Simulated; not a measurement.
# LiHF2: varying the input, part 2 of 2

The task: vary one input for LiHF2 at random, run each variation, and where one fails, undo its changes one group at a time.

DFT PBE, scalar-relativistic, plane waves, PAW for the reference; the trials change it, as their inputs show.

These settings were drawn at random to show what each does; none of the numbers is a converged property of the crystal.

The input of step 2, to which the differences refer:

```yaml
crystal:
  lattice:
    - [1.4669835874, 0.8469633691, 4.3666887241]
    - [-1.4669835874, 0.8469633691, 4.3666887241]
    - [0.0, -1.6939267382, 4.3666887241]
  atoms:
    - { symbol: Li, position: [0.0, 0.0, 0.0] }
    - { symbol: H, position: [0.5, 0.5, 0.5] }
    - { symbol: F, position: [0.41330188, 0.41330188, 0.41330188] }
    - { symbol: F, position: [0.58669812, 0.58669812, 0.58669812] }
basis:
  ecutwfc: 420
kpoints:
  mp_grid: { grid: [6, 6, 6] }
hamiltonian:
  xc: pbe
scf:
  occupations: { method: gaussian, width: 0.1 }
output:
  forces: true
  stress: true
  eigenvalues: true
```

### 8 Trial 4

input.yaml: that of step 2 with these lines changed.

```diff
@@ -18,2 +18,4 @@
   occupations: { method: gaussian, width: 0.1 }
+  n_extra_bands: 0
+  max_iter: 74
 output:
```

Launch:

```sh
$ dft run input.yaml --threads 1 --pin off --max-ram 1331MiB --backend cpu --events-out ev --progress --plain --runs-dir out
```

Output:

```text
Error: inconsistent input (scf.n_extra_bands, scf.occupations.method): n_bands = 9 leaves no empty band above the 9 bands per channel that the deck's 18 electrons occupy, and the occupations search for the Fermi level (a smearing at a finite width, or tetrahedra): a level found among occupied bands alone can fill a metal as an insulator; raise scf.n_extra_bands until at least 10 bands are solved (omitted, it auto-derives to 13) (see scf.n_extra_bands in the input reference)
```

It took 0.34 s on 1 thread, shared host; peak memory 0.08 GiB.

The program refuses the input.

With the band count set back no drawn change is left, and the reference run shows that this converges.

### 9 Trial 5

input.yaml: that of step 2 with these lines changed.

```diff
@@ -11,9 +11,10 @@
 basis:
-  ecutwfc: 420
+  ecutwfc: 500
 kpoints:
-  mp_grid: { grid: [6, 6, 6] }
+  mp_grid: { grid: [3, 3, 3] }
 hamiltonian:
-  xc: pbe
+  xc: r2scan
 scf:
   occupations: { method: gaussian, width: 0.1 }
+  n_extra_bands: 1
 output:
```

Launch:

```sh
$ dft run input.yaml --threads 1 --pin off --max-ram 1331MiB --backend cpu --events-out ev --progress --plain --runs-dir out
```

Output, cut to the lines that bear on the results:

```text
Warning: RAYON_NUM_THREADS=1 ignored (pool sized by the plan → 1); use --threads N
[...]
scf.n_extra_bands = 1 over 9 filled bands (N_el = 18.0): the run solves 10 bands
[...]
Pseudopotentials: kind: paw
Pseudopotential: Li, paw, valence charge 3, recommended cutoff 500 eV (meta_gga), Li.paw
Pseudopotential: H, paw, valence charge 1, recommended cutoff 500 eV (meta_gga), H.paw
Pseudopotential: F, paw, valence charge 7, recommended cutoff 500 eV (meta_gga), F.paw
Functional definition: r2SCAN
[...]
Crystal: 4 atoms, lattice volume = 32.553 Å³
Basis set: ecut = 500 eV, 861 PW (Γ), FFT grids on a1−a3, a2−a3, a3, exchange–correlation on 96×96×144 points (64 copies of the dense FFT grid, shifted against one another)
Bands: 10, of which v1, the nominal top of the filled ones, is band 9 counted from 1 (8 counted from 0)
Symmetry: 12 space group operations
[...]
SCF iter   6: F=-1844.615809 eV  HF=-1844.615809 eV  |F-HF|=3.14e-9  |Δ(HF+E_count)|=   2.43e-7  Δρ=2.24e-5  dr2=9.42e-8  dr2_τ=6.14e-9  ethr=5.56e-10  ⟨swp⟩=4.0  Hψ=330  notcnv=0
[...]
SCF converged after 6 iterations
Free energy (F): -1844.615809 eV
[...]
E sigma→0 (E₀):  -1844.615809 eV
Fermi energy:    3.172014 eV
[...]
--- Forces (eV/Å), atoms counted from 1 ---
  atom   1  Li     0.00000000     0.00000000     0.00000000
  atom   2  H     -0.00000000     0.00000000     0.00000000
  atom   3  F      0.00000000    -0.00000000     0.07940875
  atom   4  F      0.00000000     0.00000000    -0.07940875
[...]
--- Stress (GPa, compression-positive) ---
        1.173330       0.000000       0.000000
        0.000000       1.173330      -0.000000
        0.000000      -0.000000      -0.030375
  P = ⅓ Tr σ = 0.7721 GPa (7.721 kbar)
--- Band table (eV; the first three rows and the last of 6) ---
  k-point 0: bands = ["-42.8850", "-23.6774", "-22.2072", "-7.2685", "-1.8327", "-1.8327", "-1.6322", "-1.6322", "-1.6172", "7.8025"]
[...]
```

Run time: 4.8 s. Hardware: 1 thread of an x86-64 CPU, shared host; peak memory 0.35 GiB.

The run converges in 6 SCF iterations on 6 irreducible k-points: pressure 0.77 GPa, largest force 0.079 eV/Å, gap between the k-points 9.26 eV.

### 10 Trial 6

input.yaml: that of step 2 with these lines changed.

```diff
@@ -12,2 +12,3 @@
   ecutwfc: 420
+  ecutrho_ratio: 8
 kpoints:
@@ -16,2 +17,3 @@
   xc: pbe
+  dispersion: d3bjatm
 scf:
```

Launch:

```sh
$ dft run input.yaml --threads 1 --pin off --max-ram 1331MiB --backend cpu --events-out ev --progress --plain --runs-dir out
```

Output, cut to the lines that bear on the results:

```text
Warning: RAYON_NUM_THREADS=1 ignored (pool sized by the plan → 1); use --threads N
[...]
Pseudopotentials: kind: paw
Pseudopotential: Li, paw, valence charge 3, recommended cutoff 420 eV (normal), Li.paw
Pseudopotential: H, paw, valence charge 1, recommended cutoff 420 eV (normal), H.paw
Pseudopotential: F, paw, valence charge 7, recommended cutoff 420 eV (normal), F.paw
Functional definition: PBE
[...]
Crystal: 4 atoms, lattice volume = 32.553 Å³
Basis set: ecut = 420 eV, 645 PW (Γ), FFT grids on a1−a3, a2−a3, a3, exchange–correlation on 60×60×90 points (8 copies of the dense FFT grid, shifted against one another)
Bands: 13, of which v1, the nominal top of the filled ones, is band 9 counted from 1 (8 counted from 0)
Symmetry: 12 space group operations
Space group: R-3m (ITA 166), of the structure as read, at distance tolerance 3.2e-5 Å
k-points: 32 of 216
[...]
SCF iter   6: F=-1841.328359 eV  HF=-1841.328359 eV  |F-HF|=6.65e-10  |Δ(HF+E_count)|=   6.40e-8  Δρ=1.31e-6  dr2=3.00e-10  ethr=1.95e-10  ⟨swp⟩=2.0  Hψ=1471  notcnv=0
[...]
SCF converged after 6 iterations
Free energy (F): -1841.328359 eV
[...]
E sigma→0 (E₀):  -1841.328359 eV
Fermi energy:    3.468077 eV
[...]
--- Forces (eV/Å), atoms counted from 1 ---
  atom   1  Li    -0.00000000     0.00000000     0.00000000
  atom   2  H     -0.00000000     0.00000000    -0.00000000
  atom   3  F     -0.00000000     0.00000000    -0.04766089
  atom   4  F      0.00000000    -0.00000000     0.04766089
[...]
--- Stress (GPa, compression-positive) ---
        2.644846       0.000000       0.000000
        0.000000       2.644846      -0.000000
       -0.000000      -0.000000       3.666499
  P = ⅓ Tr σ = 2.9854 GPa (29.854 kbar)
--- Band table (eV; the first three rows and the last of 32) ---
  k-point 0: bands = ["-41.2451", "-21.8828", "-20.4104", "-6.5386", "-1.1627", "-1.1627", "-1.0343", "-0.9626", "-0.9626", "7.6968", "12.4693", "16.4924", "17.8594"]
[...]
```

It took 7.6 s on 1 thread of an x86-64 CPU, shared host; peak memory 0.31 GiB.

The run converges in 6 SCF iterations on 32 irreducible k-points: pressure 2.99 GPa, largest force 0.048 eV/Å, gap between the k-points 8.46 eV.

### 11 Summary of the trials

What follows sums up all 2 parts.

| trial | keys drawn | first outcome | set back | last run, energy against the reference (per atom) | its CPU time |
| --- | --- | --- | --- | --- | --- |
| 1 | the structure, the dispersion correction, the wavefunction cutoff, the k-points, the mixing, the occupations, the search for lower states, the task, the functional | refused | the task | n/a | 0.78 s |
| 2 | the wavefunction cutoff, the SCF limits, the k-points, the occupations, the density cutoff, the task, the functional | refused | the occupations | n/a | 11 s |
| 3 | the spin settings, the functional | converged | none | n/a | 4.5 s |
| 4 | the band count | refused | the band count | n/a | 0.17 s |
| 5 | the band count, the k-points, the functional | converged | none | n/a | 3.1 s |
| 6 | the dispersion correction, the density cutoff | converged | none | n/a | 3.8 s |

Of the 6 drawn inputs in this table 3 converged at once. Energies (at zero smearing) are compared only where functional, U, dispersion, potentials, charge, fields and number of atoms are the reference's. These settings were drawn at random to show what each does; none of the numbers is a converged property of the crystal.
